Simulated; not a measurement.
# BaTiO3: response to strain

Aim: deform BaTiO3 (equal xy, yz and zx engineering shear strains of +3 %) and compute stress, forces and field gradients with LAPW, PAW and all-electron datasets made for the crystal.

Method: DFT PBEsol, scalar-relativistic.

**1. The starting structure**

The structure is orthorhombic, space group Amm2 (No. 38). Conventional cell: a = 3.984 Å, b = 5.674 Å, c = 5.692 Å, α = 90.00°, β = 90.00°, γ = 90.00°. Ba (site symmetry mm2) has 12 O at 2.80 to 2.89 Å as nearest neighbours. Ti (site symmetry mm2) is surrounded by 6 O at 1.95 to 2.07 Å. O (site symmetry mm2) is surrounded by 2 Ti at 1.99 Å and 4 Ba at 2.80 to 2.89 Å. O (site symmetry m) has 2 Ti at 1.95 to 2.07 Å and 4 Ba at 2.82 to 2.84 Å as nearest neighbours.

Structure file:

```
Ba Ti O
1.0
     3.98410    0.00000    0.00000
     0.00000    2.83705    2.84580
     0.00000   -2.83705    2.84580
Ba Ti O
1 1 3
Direct
  0.00000 0.00000 0.00000
  0.50000 0.50790 0.50790
  0.00000 0.49210 0.49210
  0.50000 0.50251 0.99371
  0.50000 0.99371 0.50251
```

Atoms are numbered in the order of the input: Ba1, Ti2, O3, O4, O5.

**2. The deformed structure**

Space group Amm2 before, P1 after.

**3. LAPW, all electrons**

Input file input.yaml:

```yaml
crystal:
  lattice:
    - [3.9841, 0.0597615, 0.0597615]
    - [0.08524275, 2.879737, 2.88835575]
    - [0.00013125, -2.794363, 2.80324425]
  atoms:
    - { symbol: Ba, position: [0.0, 0.0, 0.0] }
    - { symbol: Ti, position: [0.5, 0.5079, 0.5079] }
    - { symbol: O, position: [0.0, 0.4921, 0.4921] }
    - { symbol: O, position: [0.5, 0.50251, 0.99371] }
    - { symbol: O, position: [0.5, 0.99371, 0.50251] }
kpoints:
  mp_grid: { grid: [8, 8, 8] }
  band_path:
    path:
      - [0.0, 0.0, 0.0]
      - [0.5, 0.0, 0.0]
      - [0.0, 0.0, 0.5]
      - [0.0, 0.0, 0.0]
      - [0.0, -0.5, 0.0]
      - [-0.5, -0.5, -0.5]
      - [0.0, 0.0, 0.0]
      - [0.0, -0.5, -0.5]
      - [-0.5, -0.5, 0.0]
    npoints: 5
scf:
  occupations: { method: fermi_dirac, width: 0.05 }
hamiltonian:
  xc: pbesol
  pseudopotentials: { kind: all_electron, lapw: { basis_error: 0.001 } }
output:
  forces: true
  stress: true
  eigenvalues: true
```

Launch:

```console
$ dft run input.yaml --threads 2 --pin off --max-ram 8192MiB --backend cpu --events-out ev --progress --plain --runs-dir out
```

The log of the run (excerpt; [...] marks lines left out):

```text
LAPW: plane waves up to 10.486 Å⁻¹, error target 1.0e-3 eV per atom; small_component_spin mean_spin; O in spheres of 0.896 Å, 8 of its electrons in bands, Dirac shells []; Ti in spheres of 1.027 Å, 20 of its electrons in bands, Dirac shells []; Ba in spheres of 1.120 Å, 28 of its [...]
Pseudopotentials: kind: all_electron
Pseudopotential: Ba, LAPW, valence charge 28, Koelling and Harmon's equation, gaussian nucleus
Pseudopotential: Ti, LAPW, valence charge 20, Koelling and Harmon's equation, gaussian nucleus
Pseudopotential: O, LAPW, valence charge 8, Koelling and Harmon's equation, gaussian nucleus
Functional definition: PBEsol
[...]
Crystal: 5 atoms, lattice volume = 64.290 Å³
Basis set: ecut = 418.946428866019 eV, 1267 PW (Γ), exchange–correlation at level 2
Bands: 44, of which v1, the nominal top of the filled ones, is band 36 counted from 1 (35 counted from 0)
Symmetry: 1 space group operations
Space group: P1 (ITA 1), of the structure as read, at distance tolerance 4.0e-5 Å
k-points: 260 of 512 (time reversal used)
[...]
SCF iter   1: F=—  HF=-250632.675394 eV  |F-HF|=—  |Δ(HF+E_count)|=         —  Δρ=1.33e-1  dr2=1.37e1  ethr=1.91e-2  ⟨swp⟩=2.0  Hψ=74193  notcnv=0
[...]
the basis was enlarged: its passes take 9.2 MiB over the memory plan, 2 of 2 planned eigensolver slots
[...]
SCF iter  13: F=-250626.685105 eV  HF=-250626.685105 eV  |F-HF|=1.93e-8  |Δ(HF+E_count)|=   1.23e-7  Δρ=5.56e-6  dr2=2.84e-8  ethr=5.95e-10  ⟨swp⟩=3.0  Hψ=37007  notcnv=0
[...]
NSCF: frozen V_eff on 41 k-points
SCF converged after 13 iterations
Free energy (F): -250626.685105 eV
[...]
E sigma→0 (E₀):  -250626.685105 eV
Fermi energy:    13.008226 eV
[...]
--- Forces (eV/Å), atoms counted from 1 ---
  atom   1  Ba    -0.02104084     0.00310775     0.09090173
  atom   2  Ti     0.04755467     0.10353552     0.21873431
  atom   3  O      0.00284525     0.00665292     0.09065928
  atom   4  O     -0.00821163    -0.02313927    -0.14934193
  atom   5  O     -0.02114503    -0.09014709    -0.25097049
[...]
--- Stress (GPa, compression-positive) ---
       -3.425000      -3.518934      -3.517916
       -3.518934      -3.902747      -2.661622
       -3.517916      -2.661622      -4.593941
  P = ⅓ Tr σ = -3.9739 GPa (-39.739 kbar)
--- Band table (eV; the first three rows and the last of 260) ---
[...]
```

Run time: 2.9 min. Hardware: 2 threads of Intel Xeon 6975P-C (Granite Rapids), shared host; peak memory 2 GiB.

In short: pressure -3.97 GPa; gap 1.70 eV, indirect from R2 to Γ; largest force 0.268 eV/Å.

**4. PAW with frozen cores**

Input file input.yaml:

```yaml
crystal:
  lattice:
    - [3.9841, 0.0597615, 0.0597615]
    - [0.08524275, 2.879737, 2.88835575]
    - [0.00013125, -2.794363, 2.80324425]
  atoms:
    - { symbol: Ba, position: [0.0, 0.0, 0.0] }
    - { symbol: Ti, position: [0.5, 0.5079, 0.5079] }
    - { symbol: O, position: [0.0, 0.4921, 0.4921] }
    - { symbol: O, position: [0.5, 0.50251, 0.99371] }
    - { symbol: O, position: [0.5, 0.99371, 0.50251] }
kpoints:
  mp_grid: { grid: [8, 8, 8] }
scf:
  occupations: { method: fermi_dirac, width: 0.05 }
hamiltonian:
  xc: pbesol
  pseudopotentials: { kind: paw }
output:
  forces: true
  stress: true
  eigenvalues: true
  efg: { contact_densities: true }
```

Launch:

```console
$ dft run input.yaml --threads 2 --pin off --max-ram 8192MiB --backend cpu --events-out ev --progress --plain --runs-dir out
```

The log of the run (excerpt; [...] marks lines left out):

```text
Ba: output.efg is read without spin–orbit coupling, which moves field gradients at and beside such atoms by some per cent and up to a factor of two; PAW files take it under magnetization.noncollinear and magnetization.spin_orbit
[...]
Pseudopotentials: kind: paw
Pseudopotential: Ba, paw, valence charge 10, recommended cutoff 420 eV (normal)
Pseudopotential: Ti, paw, valence charge 12, recommended cutoff 420 eV (normal)
Pseudopotential: O, paw, valence charge 6, recommended cutoff 420 eV (normal)
[... 1 set-up line as earlier in the session ...]
[...]
Crystal: 5 atoms, lattice volume = 64.290 Å³
Basis set: ecut = 420 eV, 1269 PW (Γ), exchange–correlation on 54×60×54 points (8 copies of the dense FFT grid, shifted against one another)
Bands: 25, of which v1, the nominal top of the filled ones, is band 20 counted from 1 (19 counted from 0)
[... 1 set-up line as earlier in the session ...]
[...]
--- Stress (GPa, compression-positive) ---
       -3.437063      -3.520396      -3.519282
       -3.520396      -3.913082      -2.668786
       -3.519282      -2.668786      -4.605446
  P = ⅓ Tr σ = -3.9852 GPa (-39.852 kbar)
--- PAW observables at the nuclei: V_zz in 10²¹ V/m², potentials from the cell's mean, atoms counted from 1 ---
  atom   1  Ba V_zz =    +2.332273   η = 0.9448   by run symmetry: allowed
            electrostatic potential = -9627.945203 V   contact ρ = 2062633.313878 e/Å³
  atom   2  Ti V_zz =    +2.489595   η = 0.3737   by run symmetry: allowed
            electrostatic potential = -2529.833581 V   contact ρ = 56644.533510 e/Å³
  atom   3  O  V_zz =    +2.403354   η = 0.3579   by run symmetry: allowed
            electrostatic potential = -627.432979 V   contact ρ = 2143.884671 e/Å³
[...]
            electrostatic potential = -627.396800 V   contact ρ = 2143.942266 e/Å³
[...]
            electrostatic potential = -627.472313 V   contact ρ = 2143.904930 e/Å³
--- Band table (eV; the first three rows and the last of 260) ---
[... band rows left out ...]
[...]
```

Wall time 11 s (2 threads of Intel Xeon 6975P-C (Granite Rapids), shared host); peak memory 0.75 GiB.

This run gives: pressure -3.99 GPa; gap on the k mesh 1.70 eV; largest force 0.266 eV/Å; Vzz Ba1 2.33 (η = 0.94), Ti2 2.49 (η = 0.37), O3 2.40 (η = 0.36), O4 1.73 (η = 0.39) (10²¹ V/m²).

**5. Datasets made for this crystal**

Changes to input.yaml since step 4:

```diff
@@ -17,3 +17,3 @@
   xc: pbesol
-  pseudopotentials: { kind: paw }
+  pseudopotentials: { kind: all_electron, datasets: crystal }
 output:
```

Launch:

```console
$ dft run input.yaml --threads 2 --pin off --max-ram 8192MiB --backend cpu --events-out ev --progress --plain --runs-dir out
```

The log of the run (excerpt; [...] marks lines left out):

```text
[...]
Ba: output.efg is read without spin–orbit coupling, which moves field gradients at and beside such atoms by some per cent and up to a factor of two; PAW files take it under magnetization.noncollinear and magnetization.spin_orbit
[...]
[... 1 set-up line as earlier in the session ...]
Pseudopotential: Ba, paw, valence charge 10, recommended cutoff 560 eV (normal), Koelling and Harmon's equation, gaussian nucleus
Pseudopotential: Ti, paw, valence charge 12, recommended cutoff 560 eV (normal), Koelling and Harmon's equation, gaussian nucleus
Pseudopotential: O, paw, valence charge 6, recommended cutoff 560 eV (normal), Koelling and Harmon's equation, gaussian nucleus
[... 1 set-up line as earlier in the session ...]
[...]
Crystal: 5 atoms, lattice volume = 64.290 Å³
Basis set: ecut = 560 eV, 1931 PW (Γ), exchange–correlation on 64×64×64 points (8 copies of the dense FFT grid, shifted against one another)
[...]
--- Stress (GPa, compression-positive) ---
       -3.425802      -3.518737      -3.517671
       -3.518737      -3.903654      -2.661962
       -3.517671      -2.661962      -4.594910
  P = ⅓ Tr σ = -3.9748 GPa (-39.748 kbar)
--- PAW observables at the nuclei: V_zz in 10²¹ V/m², potentials from the cell's mean, atoms counted from 1 ---
  atom   1  Ba V_zz =    +2.349600   η = 0.9437   by run symmetry: allowed
            electrostatic potential = -9625.563839 V   contact ρ = 2062250.733215 e/Å³
  atom   2  Ti V_zz =    +2.457753   η = 0.3795   by run symmetry: allowed
            electrostatic potential = -2528.252246 V   contact ρ = 56691.526618 e/Å³
  atom   3  O  V_zz =    +2.312799   η = 0.3677   by run symmetry: allowed
            electrostatic potential = -626.657251 V   contact ρ = 2144.404814 e/Å³
[...]
            electrostatic potential = -626.617039 V   contact ρ = 2144.462315 e/Å³
[...]
            electrostatic potential = -626.701093 V   contact ρ = 2144.424911 e/Å³
--- Band table (eV; the first three rows and the last of 260) ---
[... band rows left out ...]
[...]
```

Run time: 1.7 min. Hardware: 2 threads of Intel Xeon 6975P-C (Granite Rapids), shared host; peak memory 3.8 GiB.

This run gives: pressure -3.97 GPa; gap on the k mesh 1.70 eV; largest force 0.268 eV/Å; Vzz Ba1 2.35 (η = 0.94), Ti2 2.46 (η = 0.38), O3 2.31 (η = 0.37), O4 1.64 (η = 0.40) (10²¹ V/m²).

**6. Side by side**

Stress (GPa, compression positive):

| method | xx | yy | zz | yz | xz | xy |
| --- | --- | --- | --- | --- | --- | --- |
| LAPW | -3.43 | -3.90 | -4.59 | -2.66 | -3.52 | -3.52 |
| PAW | -3.44 | -3.91 | -4.61 | -2.67 | -3.52 | -3.52 |
| crystal datasets | -3.43 | -3.90 | -4.59 | -2.66 | -3.52 | -3.52 |

Forces (eV/Å):

| atom | LAPW x | LAPW y | LAPW z | PAW x | PAW y | PAW z | crystal datasets x | crystal datasets y | crystal datasets z |
| --- | --- | --- | --- | --- | --- | --- | --- | --- | --- |
| Ba1 | -0.021 | 0.003 | 0.091 | -0.021 | 0.003 | 0.091 | -0.021 | 0.003 | 0.091 |
| Ti2 | 0.048 | 0.104 | 0.219 | 0.047 | 0.105 | 0.215 | 0.048 | 0.104 | 0.219 |
| O3 | 0.003 | 0.007 | 0.091 | 0.003 | 0.007 | 0.091 | 0.003 | 0.007 | 0.091 |
| O4 | -0.008 | -0.023 | -0.149 | -0.008 | -0.026 | -0.147 | -0.008 | -0.023 | -0.149 |
| O5 | -0.021 | -0.090 | -0.251 | -0.021 | -0.089 | -0.250 | -0.021 | -0.090 | -0.251 |

| method | pressure (GPa) | gap on the k mesh (eV) | largest force (eV/Å) | Vzz Ba1 (10²¹ V/m²) | Vzz Ti2 (10²¹ V/m²) | Vzz O3 (10²¹ V/m²) | SCF cycles, all passes |
| --- | --- | --- | --- | --- | --- | --- | --- |
| LAPW | -3.97 | 1.70 | 0.268 | – | – | – | 13 |
| PAW | -3.99 | 1.70 | 0.266 | 2.33 | 2.49 | 2.40 | 6 |
| crystal datasets | -3.97 | 1.70 | 0.268 | 2.35 | 2.46 | 2.31 | 13 |

**7. What came out**

| quantity | value |
| --- | --- |
| pressure | LAPW -3.97, PAW -3.99, crystal datasets -3.97 GPa |
| largest shear or deviatoric stress (LAPW) | 3.52 GPa |

The largest part of the stress beyond the pressure is 3.52 GPa in size; the atoms are carried along and not relaxed. No run of the undeformed cell stands beside it, so the pressure holds what the given cell had before the change. PAW: stress within 0.01 GPa of LAPW, forces within 4 meV/Å. Crystal datasets: stress within 0.01 GPa of LAPW, forces within 1 meV/Å. Spin-orbit coupling is left out, though the cell holds Ba; in elements this heavy it can shift bands and gaps by tenths of an eV.
